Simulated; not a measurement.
# InSe₂: a line through an energy map, part 2 of 2

How does the energy of InSe₂ (P4/nmm, No. 129; 6 atoms in the cell) vary with amplitude of mode 1 (49i cm⁻¹), at amplitude of mode 2 (31i cm⁻¹) = −0.15 Å?

DFT LDA, scalar-relativistic, plane waves, PAW. Earlier steps stand in the parts before.

### 11 The same system, input altered

File input.yaml:

```yaml
crystal:
  lattice:
    - [2.66508869, 0.0, 0.0]
    - [0.0, 2.66508869, 0.0]
    - [0.0, 0.0, 6.45147847]
  atoms:
    - { symbol: In, position: [0.0173151136, 0.5, 0.7017381071] }
    - { symbol: In, position: [0.5173151136, 0.0, 0.2982618929] }
    - { symbol: Se, position: [0.0142234176, 0.5, 0.3672048316] }
    - { symbol: Se, position: [0.5142234176, 0.0, 0.6327951684] }
    - { symbol: Se, position: [-0.0393983136, 0.0, 0.0118809976] }
    - { symbol: Se, position: [0.4606016864, 0.5, -0.0118809976] }
basis:
  ecutwfc: 420
kpoints:
  mp_grid: { grid: [10, 10, 6] }
hamiltonian:
  xc: lda
  pseudopotentials: { kind: paw, paw: { folder: soft_1 } }
scf:
  occupations: { method: gaussian, width: 0.15 }
  max_iter: 100
output:
  forces: true
  eigenvalues: true
  stress: true
```

Command:

```console
> dft run input.yaml --threads 4 --pin off --max-ram 8192MiB --backend cpu --events-out ev --progress --plain --runs-dir out
```

The log of the run (excerpt; [...] marks lines left out):

```text
Warning: <dir> the record states the generating functional pbe (its physics header spells it `PBE`), which answers neither for hamiltonian.xc's functional nor for the lda family's — results may be inconsistent (PPs are generated against a specific XC)
[...]
Warning: RAYON_NUM_THREADS=4 ignored (pool sized by the plan → 4); use --threads N
[...]
Pseudopotentials: kind: paw
Pseudopotential: In, paw, valence charge 13, recommended cutoff 420 eV (normal), <dir>
Pseudopotential: Se, paw, valence charge 16, recommended cutoff 420 eV (normal), <dir>
Functional definition: SPW92
[...]
Crystal: 6 atoms, lattice volume = 45.823 Å³
Basis set: ecut = 420 eV, 905 PW (Γ)
Bands: 54, of which v1, the nominal top of the filled ones, is band 45 counted from 1 (44 counted from 0)
Symmetry: 4 space group operations
Space group: Pmn21 (ITA 31), of the structure as read, at distance tolerance 3.6e-5 Å
k-points: 144 of 600 (time reversal used)
[...]
SCF iter   1: F=—  HF=-32362.104492 eV  |F-HF|=—  |Δ(HF+E_count)|=         —  Δρ=1.17e-1  dr2=1.87e1  ethr=3.10e-3  ⟨swp⟩=12.7  Hψ=45540  notcnv=0  defer=72
[...]
SCF iter  10: F=-32358.565507 eV  HF=-32358.565507 eV  |F-HF|=6.54e-9  |Δ(HF+E_count)|=   6.89e-8  Δρ=4.71e-6  dr2=9.05e-9  ethr=1.11e-10  ⟨swp⟩=10.9  Hψ=48381  notcnv=0
[...]
SCF converged after 10 iterations
Free energy (F): -32358.565507 eV
[...]
E sigma→0 (E₀):  -32358.560101 eV
Entropy (-TS):   -0.010811 eV (-1.802 meV/atom)
Fermi energy:    39.588279 eV
[...]
--- Forces (eV/Å), atoms counted from 1 ---
  atom   1  In    -2.32661529     0.00000000    10.87002177
  atom   2  In    -2.32661529     0.00000000   -10.87002177
  atom   3  Se     0.75500472    -0.00000000     4.29075899
  atom   4  Se     0.75500472    -0.00000000    -4.29075899
  atom   5  Se     1.57159492     0.00000000     0.27556434
  atom   6  Se     1.57159492     0.00000000    -0.27556434
[...]
--- Stress (GPa, compression-positive) ---
      999.851808       0.000000       0.000000
        0.000000     983.898644       0.000000
        0.000000       0.000000     614.797737
  P = ⅓ Tr σ = 866.1827 GPa (8661.827 kbar)
--- Band table (eV; the first three rows and the last of 144) ---
[...]
```

Run time: 19 s. Hardware: 4 threads of Intel Xeon Platinum 8259CL at 2.50GHz (Skylake/Cascade Lake), shared host; peak memory 0.61 GiB.

### 12 A look at that input

This run ends as converged, with warnings (pseudo functional mismatch). It gives a pressure of 866 GPa and a largest force of 11.1 eV/Å, far from the sound run.

All distances are much too short, so cores begin to overlap. The shortest distance in the input is 1.89 Å, between atoms 5 (Se) and 6 (Se).

Fix: restore the intended size.

```tsv
run	ending	energy change	pressure (GPa)	gap (eV)	force (eV/Å)	cycles	time
step 10	converged	0	0.0	0.00	0.08	12	26 s
altered	converged	+15.05 eV/atom	866.2	0.00	11.12	10	19 s
```

Changing the structure moves the energy by +15.05 eV/atom, and the pressure goes from 0.0 to 866.2 GPa and the largest force goes from 0.08 to 11.12 eV/Å. Cost: 10 SCF cycles against 12.

### 13 Grid point (0.164 Å, −0.15 Å)

File input.yaml:

```yaml
crystal:
  lattice:
    - [3.8072695595, 0.0, 0.0]
    - [0.0, 3.8072695595, 0.0]
    - [0.0, 0.0, 9.2163978104]
  atoms:
    - { symbol: In, position: [0.0173151136, 0.5, 0.7017381071] }
    - { symbol: In, position: [0.5173151136, 0.0, 0.2982618929] }
    - { symbol: Se, position: [0.0142234176, 0.5, 0.3672048316] }
    - { symbol: Se, position: [0.5142234176, 0.0, 0.6327951684] }
    - { symbol: Se, position: [-0.0393983136, 0.0, 0.0178160712] }
    - { symbol: Se, position: [0.4606016864, 0.5, -0.0178160712] }
basis:
  ecutwfc: 420
kpoints:
  mp_grid: { grid: [10, 10, 6] }
hamiltonian:
  xc: lda
  pseudopotentials: { kind: paw, paw: { folder: soft_1 } }
scf:
  occupations: { method: gaussian, width: 0.15 }
output:
  forces: true
  stress: true
  eigenvalues: true
  write_density: true
  write_potential: true
  elf: true
  volumetric_format: npy
```

Command:

```console
> dft run input.yaml --threads 4 --pin off --max-ram 8192MiB --backend cpu --events-out ev --progress --plain --runs-dir out
```

The log of the run (excerpt; [...] marks lines left out):

```text
[...]
SCF converged after 12 iterations
Free energy (F): -32448.878073 eV
[...]
E sigma→0 (E₀):  -32448.867062 eV
Entropy (-TS):   -0.022022 eV (-3.670 meV/atom)
Fermi energy:    9.992296 eV
[...]
--- Forces (eV/Å), atoms counted from 1 ---
  atom   1  In     0.01730827     0.00000000    -0.03034233
  atom   2  In     0.01730827     0.00000000     0.03034233
  atom   3  Se     0.06320382    -0.00000000     0.04111945
  atom   4  Se     0.06320382    -0.00000000    -0.04111945
  atom   5  Se    -0.08051612     0.00000000    -0.10435003
  atom   6  Se    -0.08051612     0.00000000     0.10435003
[...]
--- Stress (GPa, compression-positive) ---
       -1.271713       0.000000       0.000000
        0.000000       0.906051       0.000000
        0.000000       0.000000       0.279461
  P = ⅓ Tr σ = -0.0287 GPa (-0.287 kbar)
--- Band table (eV; the first three rows and the last of 144) ---
[...]
```

It took 33 s on 4 threads of Intel Xeon Platinum 8259CL at 2.50GHz (Skylake/Cascade Lake), shared host; peak memory 0.98 GiB.

Density in a lattice plane of the grid's cell (edges 3.81 and 9.22 Å, at 0.000 of the third edge), which holds In and Se.

Ten even steps from ' ' (0.03 e/Å³) to '@' (44.44 e/Å³):
```
                    
                    
                    
                    
                    
                    
        ..@@--      
          ++..      
                    
                    
                    
                    
          ..        
        ..::..      
          ..        
                    
                    
                    
==                --
%%                ++
```
Columns run along the first of these edges and rows up along the second, over one cell in 10 and 20 even steps from the bottom left corner. Atoms in the plane (fractional): In at (0.52, 0.30), Se at (0.51, 0.63), Se at (0.96, 0.02).

ELF in the same plane.

Ten even steps from '0' (0.01) to '9' (0.84):
```
9973002799
9851000489
4200000013
0001333100
0136888741
0168888972
0278513883
0168635873
0048999961
0014788620
0001222100
0012222211
0122201321
0123000221
0123101321
2112333222
9731122368
9972002699
4784002784
1684003772
```
Columns run along the first of these edges and rows up along the second, over one cell in 10 and 20 even steps from the bottom left corner. Atoms in the plane (fractional): In at (0.52, 0.30), Se at (0.51, 0.63), Se at (0.96, 0.02).

Both are smooth fields of the valence electrons: close to the nuclei they are not physical.

The highest ELF values outside the cores: 0.86 in the shell around Se, 0.8 Å from Se; 0.85 beside Se, off the lines to its neighbours, 0.9 Å from Se.

That is −15 meV from the zero.

### 14 Grid point (0.219 Å, −0.15 Å)

input.yaml: that of step 13 with these lines changed.

```diff
@@ -10,4 +10,4 @@
     - { symbol: Se, position: [0.5142234176, 0.0, 0.6327951684] }
-    - { symbol: Se, position: [-0.0393983136, 0.0, 0.0178160712] }
-    - { symbol: Se, position: [0.4606016864, 0.5, -0.0178160712] }
+    - { symbol: Se, position: [-0.0393983136, 0.0, 0.0237619951] }
+    - { symbol: Se, position: [0.4606016864, 0.5, -0.0237619951] }
 basis:
```

Command:

```console
> dft run input.yaml --threads 4 --pin off --max-ram 8192MiB --backend cpu --events-out ev --progress --plain --runs-dir out
```

The log of the run (excerpt; [...] marks lines left out):

```text
[...]
SCF converged after 12 iterations
Free energy (F): -32448.857305 eV
[...]
E sigma→0 (E₀):  -32448.846427 eV
Entropy (-TS):   -0.021756 eV (-3.626 meV/atom)
Fermi energy:    10.008690 eV
[...]
--- Forces (eV/Å), atoms counted from 1 ---
  atom   1  In     0.00123726     0.00000000    -0.05102851
  atom   2  In     0.00123726     0.00000000     0.05102851
  atom   3  Se     0.07368612     0.00000000     0.07585988
  atom   4  Se     0.07368612     0.00000000    -0.07585988
  atom   5  Se    -0.07492828     0.00000000    -0.28396940
  atom   6  Se    -0.07492828    -0.00000000     0.28396940
[...]
--- Stress (GPa, compression-positive) ---
       -1.579863       0.000000       0.000000
        0.000000       0.970524       0.000000
        0.000000       0.000000       0.414289
  P = ⅓ Tr σ = -0.0650 GPa (-0.650 kbar)
--- Band table (eV; the first three rows and the last of 144) ---
[...]
```

It took 38 s on 4 threads of Intel Xeon Platinum 8259CL at 2.50GHz (Skylake/Cascade Lake), shared host; peak memory 0.98 GiB.

Density in a lattice plane of the grid's cell (edges 3.81 and 9.22 Å, at 0.000 of the third edge), which holds In and Se.

Values in e/Å³, 12 rows by 6 columns:
```
 0.56  0.24  0.07  0.04  0.12  0.40
 0.07  0.05  0.04  0.04  0.05  0.06
 0.06  0.09  0.24  0.40  0.27  0.11
 0.09  0.21  1.13 23.34  1.87  0.28
 0.06  0.16  0.87  9.16  1.25  0.21
 0.03  0.06  0.18  0.34  0.22  0.07
 0.06  0.08  0.18  0.35  0.21  0.09
 0.09  0.16  1.67  7.52  2.88  0.22
 0.08  0.13  1.24  5.78  2.15  0.19
 0.24  0.14  0.14  0.22  0.20  0.22
 3.36  0.58  0.12  0.07  0.26  1.26
29.00  0.85  0.15  0.07  0.34  4.57
```
Columns run along the first of these edges and rows up along the second, over one cell in 6 and 12 even steps from the bottom left corner. Atoms in the plane (fractional): In at (0.52, 0.30), Se at (0.51, 0.63), Se at (0.96, 0.02).

ELF in the same plane.

Ten even steps from ' ' (0.01) to '@' (0.83):
```
@@@@##::    ::**@@@@
@@%%==..      --##@@
--::            ..--
      ..------..    
  ..--**%%%%%%##==..
....**@@@@%%%%@@##::
  ::##@@++..--%%%%--
  ..**%%##--++@@##--
    ==%%@@@@@@@@**..
    ..==##%%%%**::  
      ..::::::..    
    ..::::::::::....
  ..::::::  ..--::..
  ..::--      ::::..
  ..::--..  ..--::..
::....::------::::::
@@%%==....::::--##@@
@@@@%%--    ::##@@@@
--##%%==    --##%%--
::##%%==    --##%%--
```
Columns run along the first of these edges and rows up along the second, over one cell in 10 and 20 even steps from the bottom left corner. Atoms in the plane (fractional): In at (0.52, 0.30), Se at (0.51, 0.63), Se at (0.96, 0.02).

Both are smooth fields of the valence electrons: close to the nuclei they are not physical.

Outside the cores ELF peaks at 0.86 beside Se, off the lines to its neighbours, 1.0 Å from Se; 0.85 in the shell around Se, 0.9 Å from Se.

Energy on the map's scale: 5 meV.

### 15 Results

What follows sums up all 2 parts.

| amplitude of mode 1 (49i cm⁻¹), largest displacement (Å) | step | energy (meV) | slope (meV per Å) | pressure (GPa) | largest force on an atom (eV/Å) |
| --- | --- | --- | --- | --- | --- |
| −0.219 | 3 | 31 | −606 | −0.14 | 0.31 |
| −0.164 | 5 | 8 | −282 | −0.08 | 0.14 |
| −0.110 | 6 | −2.1 | −100 | −0.01 | 0.05 |
| −0.055 | 7 | −6 | −49 | 0.05 | 0.03 |
| 0.000 | 8 | −9 | −92 | 0.07 | 0.06 |
| 0.055 | 9 | −15 | −118 | 0.06 | 0.09 |
| 0.110 | 10 | −20 | −23 | 0.02 | 0.08 |
| 0.164 | 13 | −15 | 209 | −0.03 | 0.13 |
| 0.219 | 14 | 5 | 568 | −0.07 | 0.29 |

Energies count from the relaxed high-symmetry cell. Slopes come from the forces (and the stress, where the cell changes), not from differences of energies.

```tsv
run	outcome
step 4, run with mp_grid.grid [7, 7, 4] (against step 3)	-4.1 meV/atom; the largest force goes from 0.31 to 0.28 eV/Å
step 11, run with an altered structure (against step 10)	converged, 10 SCF cycles; not a sound result
```

**Reading.** The lowest point of the line is at 0.110 Å, −20 meV from the zero. Energies and slopes round the minimum, fitted together, put the minimum at 0.1168 Å, with a curvature of about 3400 meV per Å². The well is lopsided: two grid steps out, the energy rises by 11 meV towards smaller values and 25 meV towards larger ones. The highest point computed, at −0.219 Å, lies 51 meV above the lowest. This is one cut through a surface in two coordinates; the map's lowest point lies off it. The reference is no minimum along the unstable mode, and wells on the map were not tested along the other modes. The final runs have no spin polarisation, so no magnetic state was tried and one may lie lower.
